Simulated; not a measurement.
# SrCo2As2: a scan of the volume, part 2 of 4

Aim, for SrCo2As2: follow energy and moments against volume.

DFT PBE, scalar-relativistic, plane waves, PAW. The steps go on from the part before.

### 5 V/V0 = 0.92, start: ferromagnetic

input.yaml reads:

```yaml
crystal:
  lattice:
    - [-1.9361883034, 1.9361883034, 5.5674516675]
    - [1.9361883034, -1.9361883034, 5.5674516675]
    - [1.9361883034, 1.9361883034, -5.5674516675]
  atoms:
    - { symbol: Sr, position: [0.0, 0.0, 0.0] }
    - { symbol: Co, position: [0.75, 0.25, 0.5], spin: 3.0 }
    - { symbol: Co, position: [0.25, 0.75, 0.5], spin: 3.0 }
    - { symbol: As, position: [0.35135471, 0.35135471, 0.0] }
    - { symbol: As, position: [0.64864529, 0.64864529, 0.0] }
basis:
  ecutwfc: 420
kpoints:
  mp_grid: { grid: [12, 12, 12] }
hamiltonian:
  xc: pbe
scf:
  occupations: { method: gaussian, width: 0.1 }
  lower_state_search: "off"
output:
  forces: true
  stress: true
  eigenvalues: true
  populations: true
magnetization:
  spin_polarized: true
```

The run is started by

```sh
dft run input.yaml --threads 1 --pin off --max-ram 2560MiB --backend cpu --events-out ev --progress --plain --runs-dir out
```

What it wrote:

```text
Warning: RAYON_NUM_THREADS=1 ignored (pool sized by the plan → 1); use --threads N
basis.fft_grid_basis auto: the FFT boxes are laid along the combinations [[1, 0, 1], [0, 1, 1], [0, 0, 1]] of the cell's own vectors, 3.872, 3.872 and 6.204 Å long. The dense box has 27×27×45 points. Along the cell's own vectors, as sized, it would have 45×45×45, 2.78 times as many. Of the 16 symmetry operations that the crystal satisfies within crystal.symmetry.tolerance (time reversal apart; of a slab, those that keep its plane) the dense box along the cell's own vectors carries 16, and the one as laid loses 12 of those. basis.fft_grid_basis: typed keeps the cell's own vectors: state it where this run's energies or levels are differenced outside the engine with another run's, or held beside a run that keeps those vectors.
Engine: dft, aarch64-unknown-linux-gnu
Pseudopotentials: kind: paw
Pseudopotential: Sr, paw, valence charge 10, recommended cutoff 420 eV (normal), Sr.paw
Pseudopotential: Co, paw, valence charge 17, recommended cutoff 420 eV (normal), Co.paw
Pseudopotential: As, paw, valence charge 15, recommended cutoff 420 eV (normal), As.paw
Functional definition: PBE
  parameter kappa = 0.804
  parameter beta = 0.06672455060314922
  exchange = pbe_x(kappa = kappa, mu = beta*pi^2/3)
  correlation = pbe_c(beta = beta)
Crystal: 5 atoms, lattice volume = 83.486 Å³
Basis set: ecut = 420 eV, 1647 PW (Γ), FFT grids on a1+a3, a2+a3, a3, exchange–correlation on 54×54×90 points (8 copies of the dense FFT grid, shifted against one another)
Bands: 48, of which v1, the nominal top of the filled ones, is band 37 counted from 1 (36 counted from 0)
Symmetry: 16 space group operations
Space group: I4/mmm (ITA 139), of the structure as read, at distance tolerance 4.4e-5 Å
Magnetic group: BNS 139.531 (UNI 1191), of the structure as read, at distance tolerance 4.4e-5 Å
k-points: 163 of 1728
Non-local potential: Sr, projectors of the file, l = 0: 3, l = 1: 2, l = 2: 2
Non-local potential: Co, projectors of the file, l = 0: 3, l = 1: 2, l = 2: 3, l = 3: 1
Non-local potential: As, projectors of the file, l = 0: 2, l = 1: 2, l = 2: 3, l = 3: 1
PAW form: soft (Blöchl's): semilocal exchange-correlation on the pseudo side does not see the compensation charge
PAW one-centre angular grid: Sr, 110 points (default); XC on 64 Gauss nodes
PAW one-centre angular grid: Co, 590 points (default); XC on 64 Gauss nodes
PAW one-centre angular grid: As, 590 points (default); XC on 64 Gauss nodes
Initial density: superposition of atomic densities (chi_scale 0.1, normalization cell, long waves kept (reshape's long-wave potential 0.01 eV rms))
Starting moments: Σ|m| = 6 μB on 2 of 5 sites
Initial wavefunctions: pseudopotential atomic-orbital guess
Functional: x = pbe(κ = 0.804, μ = 0.2195149727645171), c = pbe(β = 0.06672455060314922)
SCF iter   1: F=—  HF=-23510.390541 eV  |F-HF|=—  |Δ(HF+E_count)|=         —  Δρ=1.15e-1 (↑1.15e-1 ↓5.32e-2)  dr2=3.39e0  dr2_m=5.08e0  M=3.239 μB ∫|m|=3.628 μB  β_m=0.30  ethr=3.10e-3  ⟨swp⟩=7.9  Hψ=68772  notcnv=0
preconditioner: auto → Kerker (q_TF=auto, 2.674 Å⁻¹)  [metal: Δε(μ)=0.003 eV  Ē_g=10.537 eV  σ=0.100 eV  W_gap=0.01  n_scr=32 (ndim 8)  ℏωp=24.4 eV  f_vac=0.000  D(μ)=4.94/eV (n_scr^D=52)]
spin=Collinear: Kerker preconditioning applied to the charge; magnetization (m = ρ↑ − ρ↓) channel mixes plain (no charge-response kernel on spin).
SCF iter   2: F=—  HF=-23510.106241 eV  |F-HF|=—  |Δ(HF+E_count)|=   2.84e-1  Δρ=1.14e-1 (↑9.15e-2 ↓1.14e-1)  dr2=1.08e0  dr2_m=7.99e0  M=2.620 μB ∫|m|=3.077 μB  β_m=0.30  ethr=3.10e-3  ⟨swp⟩=2.0  Hψ=23147  notcnv=0  defer=1258
Mixer restart at iter 2: flushing history
spin-set hold released at iteration 2 (the charge has settled, or the pull on large starting moments outlasts its swing): the magnetisation degrees of freedom join the quasi-Newton model from the next iteration; the mixer history was flushed
SCF iter   3: F=—  HF=-23510.533867 eV  |F-HF|=—  |Δ(HF+E_count)|=   4.28e-1  Δρ=8.30e-2 (↑8.30e-2 ↓7.92e-2)  dr2=3.94e-1  dr2_m=4.95e0  M=2.430 μB ∫|m|=2.872 μB  β_m=0.65  ethr=1.46e-3  ⟨swp⟩=2.0  Hψ=19553  notcnv=0  defer=1266
SCF iter   4: F=—  HF=-23513.055825 eV  |F-HF|=—  |Δ(HF+E_count)|=    2.52e0  Δρ=1.19e-1 (↑4.30e-2 ↓1.19e-1)  dr2=1.57e1  dr2_m=1.16e0  M=1.261 μB ∫|m|=1.446 μB  β_m=0.25  ethr=5.33e-4  ⟨swp⟩=3.5  Hψ=34840  notcnv=0  defer=1318  recentre
SCF iter   5: F=—  HF=-23511.238004 eV  |F-HF|=—  |Δ(HF+E_count)|=    1.82e0  Δρ=4.58e-2 (↑4.58e-2 ↓3.98e-2)  dr2=9.28e-2  dr2_m=1.38e0  M=1.749 μB ∫|m|=2.086 μB  β_m=0.55  ethr=5.33e-4  ⟨swp⟩=3.1  Hψ=35195  notcnv=0  defer=1189
SCF iter   6: F=—  HF=-23511.477980 eV  |F-HF|=—  |Δ(HF+E_count)|=   2.40e-1  Δρ=8.19e-3 (↑4.40e-3 ↓8.19e-3)  dr2=9.04e-2  dr2_m=8.22e-3  M=0.981 μB ∫|m|=1.107 μB  β_m=0.68  ethr=1.25e-4  ⟨swp⟩=2.8  Hψ=33279  notcnv=0  defer=1335
SCF iter   7: F=—  HF=-23511.486114 eV  |F-HF|=—  |Δ(HF+E_count)|=   8.13e-3  Δρ=4.28e-3 (↑4.28e-3 ↓4.24e-3)  dr2=4.51e-2  dr2_m=5.36e-4  M=1.025 μB ∫|m|=1.137 μB  β_m=0.84  ethr=1.22e-4  ⟨swp⟩=2.0  Hψ=15217  notcnv=0  defer=1335
SCF iter   8: F=—  HF=-23511.483782 eV  |F-HF|=—  |Δ(HF+E_count)|=   2.33e-3  Δρ=5.83e-4 (↑3.55e-4 ↓5.83e-4)  dr2=2.86e-4  dr2_m=1.16e-4  M=1.028 μB ∫|m|=1.117 μB  β_m=0.82  ethr=6.09e-5  ⟨swp⟩=1.9  Hψ=17126  notcnv=0  defer=1335
SCF iter   9: F=—  HF=-23511.483923 eV  |F-HF|=—  |Δ(HF+E_count)|=   1.41e-4  Δρ=6.95e-4 (↑6.95e-4 ↓5.63e-4)  dr2=1.17e-3  dr2_m=4.45e-6  M=1.034 μB ∫|m|=1.122 μB  β_m=0.82  ethr=3.86e-7  ⟨swp⟩=2.0  Hψ=26415  notcnv=0  defer=1335
SCF iter  10: F=—  HF=-23511.483838 eV  |F-HF|=—  |Δ(HF+E_count)|=   8.45e-5  Δρ=2.62e-4 (↑8.24e-5 ↓2.62e-4)  dr2=1.23e-4  dr2_m=7.33e-6  M=1.035 μB ∫|m|=1.125 μB  β_m=0.74  ethr=3.86e-7  ⟨swp⟩=2.6  Hψ=23391  notcnv=0  defer=1335
SCF iter  11: F=—  HF=-23511.483831 eV  |F-HF|=—  |Δ(HF+E_count)|=   7.41e-6  Δρ=7.62e-5 (↑7.62e-5 ↓5.59e-5)  dr2=5.64e-6  dr2_m=2.58e-6  M=1.034 μB ∫|m|=1.124 μB  β_m=0.87  ethr=1.66e-7  ⟨swp⟩=2.3  Hψ=20587  notcnv=0  defer=1335
SCF iter  12: F=—  HF=-23511.483830 eV  |F-HF|=—  |Δ(HF+E_count)|=   5.63e-7  Δρ=1.51e-5 (↑1.51e-5 ↓1.31e-5)  dr2=1.06e-6  dr2_m=3.74e-8  M=1.033 μB ∫|m|=1.123 μB  β_m=0.88  ethr=7.62e-9  ⟨swp⟩=2.0  Hψ=24161  notcnv=0  defer=1335
SCF iter  13: F=—  HF=-23511.483830 eV  |F-HF|=—  |Δ(HF+E_count)|=   1.37e-7  Δρ=1.13e-5 (↑1.13e-5 ↓1.08e-5)  dr2=3.69e-7  dr2_m=5.30e-10  M=1.033 μB ∫|m|=1.123 μB  β_m=0.94  ethr=1.43e-9  ⟨swp⟩=2.0  Hψ=23200  notcnv=0  defer=1335
SCF iter  14: F=-23511.483830 eV  HF=-23511.483830 eV  |F-HF|=9.51e-9  |Δ(HF+E_count)|=   3.01e-8  Δρ=2.59e-6 (↑1.90e-6 ↓2.59e-6)  dr2=1.46e-8  dr2_m=2.22e-10  M=1.033 μB ∫|m|=1.123 μB  ethr=1.35e-10  ⟨swp⟩=10.0  Hψ=66235  notcnv=0
SCF 1 converged in 14 iterations: F = -23511.483830 eV  dr2 = 1.46e-8
SCF converged after 14 iterations
Magnetization: 1.0329 μB (37.5165 up, 36.4835 down)
Absolute magnetization: 1.1235 μB (∫|ρ↑−ρ↓|, with the PAW one-centre terms)
Spin contamination: 0.0257 ħ² per cell (⟨S²⟩ above its minimum at these occupations)
Per-site moments (μB) at R_I (Å): [(0.011911268347478429, 1.3198179016408669), (0.4969162926138441, 0.924451655150186), (0.4969162926138441, 0.924451655150186), (0.0024300944804069315, 0.9244516551501862), (0.0024300944804068257, 0.924451655150186)]
Free energy (F): -23511.483830 eV
Harris-Foulkes:  -23511.483830 eV  (|F-HF|=9.51e-9)
Internal energy: -23511.470294 eV  (E = F + TS)
E sigma→0 (E₀):  -23511.477062 eV
Entropy (-TS):   -0.013536 eV (-2.707 meV/atom)
Fermi energy:    14.413029 eV
--- Per-component energies (eV) ---
  E_band       = -1023.448109
  E_kinetic    = 1376.470102
  E_local      = -12732.620712  (includes V_loc(G=0)·N_el)
  E_nonlocal   = -219.334371
  E_hartree    = 5931.322528
  E_xc         = -655.613706
  E_vxc        = -739.094934  (∫ρ·V_xc dr)
  E_paw        = -9405.308242  (= ΣΔE_a)
  E_vpaw       = -571.503952  (= ΣTr[D̂ρ^β])
  E_aug_tail   = 0.000196  (compensation charges beyond the density's cutoff)
  E_ewald      = -7806.386090
  E_smearing   = -0.013536  (= −TS)
  E_closure    = -0.000000  (closes the sum)
  Σ components = -23511.483830   (vs F -23511.483830, Δ=0.00e0)
--- Forces (eV/Å), atoms counted from 1 ---
  atom   1  Sr     0.00000000     0.00000000    -0.00000000
  atom   2  Co    -0.00000000     0.00000000     0.00000000
  atom   3  Co    -0.00000000     0.00000000     0.00000000
  atom   4  As     0.00000000     0.00000000     1.54801135
  atom   5  As    -0.00000000     0.00000000    -1.54801135
  max |Σ_I F_I| component: 4.44e-16 eV/Å
--- Stress (GPa, compression-positive) ---
       13.454640       0.000000       0.000000
        0.000000      13.454640       0.000000
        0.000000      -0.000000      11.737972
  P = ⅓ Tr σ = 12.8824 GPa (128.824 kbar)
--- Band table (eV; the first three rows and the last of 326) ---
  k-point 0 ↑: bands = ["-80.8276", "-80.8162", "-44.2969", "-44.2969", "-44.2356", "-44.2356", "-43.9245", "-43.9112", "-21.3594", "-21.3594", "-21.3585", "-21.3585", "-21.3525", "-21.3476", "-21.3428", "-21.3396", "-21.3230", "-21.3190", "-20.8646", "-3.0044", "-2.8761", "-2.8761", "0.9506", "3.3432", "8.3212", "10.1875", "10.3297", "10.3297", "10.8434", "10.9479", "10.9479", "12.7390", "12.9584", "13.1723", "13.4116", "13.4116", "13.5500", "15.0156", "16.6079", "16.6079", "17.6175", "18.1931", "18.6156", "19.1140", "19.6140", "19.6883", "20.3212", "20.3212"]
  k-point 1 ↑: bands = ["-80.8272", "-80.8166", "-44.2974", "-44.2924", "-44.2403", "-44.2352", "-43.9241", "-43.9116", "-21.3597", "-21.3593", "-21.3593", "-21.3586", "-21.3524", "-21.3475", "-21.3425", "-21.3395", "-21.3230", "-21.3192", "-20.8614", "-2.9932", "-2.9125", "-2.8958", "1.0780", "3.3196", "8.4506", "10.1102", "10.2458", "10.3570", "10.6491", "10.9381", "10.9819", "12.7154", "12.9720", "13.0972", "13.1566", "13.3154", "13.7781", "14.8480", "15.9283", "16.9771", "17.8939", "18.1502", "19.1253", "19.2042", "19.7293", "19.9214", "20.2595", "20.7342"]
  k-point 2 ↑: bands = ["-80.8261", "-80.8176", "-44.2989", "-44.2801", "-44.2530", "-44.2341", "-43.9227", "-43.9127", "-21.3613", "-21.3605", "-21.3592", "-21.3589", "-21.3524", "-21.3473", "-21.3415", "-21.3392", "-21.3229", "-21.3196", "-20.8530", "-2.9968", "-2.9639", "-2.9491", "1.4216", "3.2682", "8.7160", "9.7234", "9.9526", "10.4198", "10.4343", "11.0293", "11.1077", "12.6183", "12.9195", "12.9521", "12.9522", "13.0794", "13.9317", "14.5532", "15.1733", "17.4219", "17.7858", "18.4066", "19.0046", "19.8120", "20.0836", "20.0845", "20.4935", "21.2517"]
  k-point 162 ↓: bands = ["-80.2296", "-80.2180", "-43.6468", "-43.6468", "-43.5842", "-43.5842", "-43.4776", "-43.4638", "-21.3606", "-21.3606", "-21.3564", "-21.3564", "-21.3544", "-21.3472", "-21.3404", "-21.3367", "-21.3217", "-21.3181", "-20.8572", "-3.0744", "-2.8644", "-2.8644", "1.5631", "2.5929", "8.9166", "10.4324", "10.4324", "10.4496", "11.0598", "11.0598", "11.6163", "12.7974", "13.4643", "13.8841", "13.8841", "14.1322", "14.5713", "14.8209", "15.8601", "17.0171", "17.0171", "17.5617", "19.5728", "19.6870", "20.2074", "20.2074", "20.3325", "20.7353"]
--- Löwdin populations: 5 sites ---
  site symbol       q [e]    m [muB]
     0     Sr      8.4024     0.0023
     1     Co     16.6692     0.4903
     2     Co     16.6692     0.4903
     3     As     15.6773     0.0343
     4     As     15.6773     0.0343
  spilling = 0.012225 (of n_electrons = 74.000000)
```

It took 1.7 min on 1 thread of Arm Neoverse V2, shared host; peak memory 0.98 GiB.

Read-out: -4702.2954 eV/atom at zero smearing, pressure 12.88 GPa, largest force 1.548 eV/Å and no gap on the mesh. Site moments in spheres: Co +0.50 (×2) μB; cell moment 1.03 μB.

### 6 V/V0 = 0.96, start: ferromagnetic

input.yaml, as its differences from that of step 5:

```diff
@@ -2,5 +2,5 @@
   lattice:
-    - [-1.9361883034, 1.9361883034, 5.5674516675]
-    - [1.9361883034, -1.9361883034, 5.5674516675]
-    - [1.9361883034, 1.9361883034, -5.5674516675]
+    - [-1.9638518738, 1.9638518738, 5.6469974384]
+    - [1.9638518738, -1.9638518738, 5.6469974384]
+    - [1.9638518738, 1.9638518738, -5.6469974384]
   atoms:
```

The run is started by

```sh
dft run input.yaml --threads 1 --pin off --max-ram 2560MiB --backend cpu --events-out ev --progress --plain --runs-dir out
```

What it wrote:

```text
[... 54 lines left out ...]
SCF 1 converged in 17 iterations: F = -23511.705711 eV  dr2 = 2.22e-10
SCF converged after 17 iterations
an eigenvalue changed by more than its tolerance at an iteration that met the thresholds in force, so the SCF went on 2 times, its first undamped step at iteration 15: the last check found none over its tolerance
Magnetization: 1.0826 μB (37.5413 up, 36.4587 down)
Absolute magnetization: 1.1839 μB (∫|ρ↑−ρ↓|, with the PAW one-centre terms)
Spin contamination: 0.0281 ħ² per cell (⟨S²⟩ above its minimum at these occupations)
Per-site moments (μB) at R_I (Å): [(0.01190830653656724, 1.3386749907866997), (0.524976224177191, 0.9376598918701375), (0.524976224177191, 0.9376598918701375), (0.0013787532303781846, 0.9376598918701378), (0.0013787532303784714, 0.9376598918701375)]
Free energy (F): -23511.705711 eV
Harris-Foulkes:  -23511.705711 eV  (|F-HF|=1.75e-10)
Internal energy: -23511.691606 eV  (E = F + TS)
E sigma→0 (E₀):  -23511.698659 eV
Entropy (-TS):   -0.014105 eV (-2.821 meV/atom)
Fermi energy:    13.691356 eV
--- Per-component energies (eV) ---
  E_band       = -1071.587611
  E_kinetic    = 1371.310005
  E_local      = -12900.809286  (includes V_loc(G=0)·N_el)
  E_nonlocal   = -219.594265
  E_hartree    = 5992.199518
  E_xc         = -653.609577
  E_vxc        = -736.383821  (∫ρ·V_xc dr)
  E_paw        = -9404.765835  (= ΣΔE_a)
  E_vpaw       = -570.508670  (= ΣTr[D̂ρ^β])
  E_aug_tail   = 0.000176  (compensation charges beyond the density's cutoff)
  E_ewald      = -7696.422342
  E_smearing   = -0.014105  (= −TS)
  E_closure    = -0.000000  (closes the sum)
  Σ components = -23511.705711   (vs F -23511.705711, Δ=0.00e0)
--- Forces (eV/Å), atoms counted from 1 ---
  atom   1  Sr    -0.00000000     0.00000000     0.00000000
  atom   2  Co    -0.00000000     0.00000000     0.00000000
  atom   3  Co     0.00000000     0.00000000     0.00000000
  atom   4  As    -0.00000000    -0.00000000     1.00754586
  atom   5  As     0.00000000    -0.00000000    -1.00754586
  max |Σ_I F_I| component: 9.97e-18 eV/Å
--- Stress (GPa, compression-positive) ---
        7.117915      -0.000000       0.000000
       -0.000000       7.117915       0.000000
        0.000000       0.000000       6.545481
  P = ⅓ Tr σ = 6.9271 GPa (69.271 kbar)
--- Band table (eV; the first three rows and the last of 326) ---
  k-point 0 ↑: bands = ["-81.4894", "-81.4802", "-44.9491", "-44.9491", "-44.8975", "-44.8975", "-44.5806", "-44.5695", "-22.0352", "-22.0352", "-22.0344", "-22.0344", "-22.0290", "-22.0249", "-22.0192", "-22.0165", "-22.0014", "-21.9981", "-21.7041", "-3.7998", "-3.7093", "-3.7093", "0.4924", "2.7371", "7.8241", "9.6393", "9.7818", "9.7818", "10.3031", "10.3406", "10.3406", "12.0983", "12.3094", "12.5029", "12.7483", "12.7483", "12.8276", "14.3681", "15.7617", "15.7617", "16.5878", "17.2368", "17.7293", "18.2098", "18.7676", "18.7874", "19.4412", "19.4412"]
  k-point 1 ↑: bands = ["-81.4892", "-81.4805", "-44.9496", "-44.9454", "-44.9015", "-44.8972", "-44.5802", "-44.5699", "-22.0354", "-22.0351", "-22.0351", "-22.0344", "-22.0290", "-22.0248", "-22.0189", "-22.0164", "-22.0014", "-21.9983", "-21.7014", "-3.7907", "-3.7385", "-3.7261", "0.6091", "2.7170", "7.9453", "9.5675", "9.6946", "9.8048", "10.0529", "10.3711", "10.3915", "12.0765", "12.3210", "12.4329", "12.4889", "12.6554", "13.0588", "14.1742", "15.0948", "16.1455", "16.9741", "17.1710", "18.2268", "18.2948", "18.8217", "19.0246", "19.3798", "19.8135"]
  k-point 2 ↑: bands = ["-81.4883", "-81.4814", "-44.9508", "-44.9351", "-44.9121", "-44.8963", "-44.5791", "-44.5708", "-22.0369", "-22.0361", "-22.0350", "-22.0347", "-22.0289", "-22.0246", "-22.0181", "-22.0161", "-22.0014", "-21.9986", "-21.6943", "-3.8077", "-3.7719", "-3.7668", "0.9264", "2.6730", "8.1927", "9.1873", "9.3822", "9.8581", "9.8699", "10.4164", "10.5520", "11.9851", "12.2674", "12.2966", "12.3001", "12.4275", "13.2000", "13.8518", "14.3930", "16.5399", "16.9531", "17.4949", "18.1137", "18.8630", "19.1822", "19.1981", "19.5630", "20.3183"]
  k-point 162 ↓: bands = ["-80.8608", "-80.8515", "-44.2674", "-44.2674", "-44.2145", "-44.2145", "-44.1067", "-44.0953", "-22.0365", "-22.0365", "-22.0328", "-22.0328", "-22.0311", "-22.0249", "-22.0170", "-22.0139", "-22.0004", "-21.9974", "-21.6971", "-3.8500", "-3.6977", "-3.6977", "1.0369", "2.0433", "8.4325", "9.8801", "9.9079", "9.9079", "10.4403", "10.4403", "11.1114", "12.2074", "12.8143", "13.2216", "13.2216", "13.4867", "13.8871", "14.0309", "15.1473", "16.1875", "16.1875", "16.6340", "18.7353", "18.9082", "19.3043", "19.3043", "19.3464", "19.6513"]
--- Löwdin populations: 5 sites ---
  site symbol       q [e]    m [muB]
     0     Sr      8.4093     0.0030
     1     Co     16.6553     0.5183
     2     Co     16.6553     0.5183
     3     As     15.6983     0.0318
     4     As     15.6983     0.0318
  spilling = 0.011938 (of n_electrons = 74.000000)
```

Wall time 2.4 min (1 thread of Arm Neoverse V2, shared host); peak memory 1 GiB.

This run gives -4702.3397 eV/atom at zero smearing, pressure 6.93 GPa, largest force 1.008 eV/Å and no gap on the mesh. Site moments in spheres: Co +0.52 (×2) μB; cell moment 1.08 μB.

(Continued in part 3 of 4.)
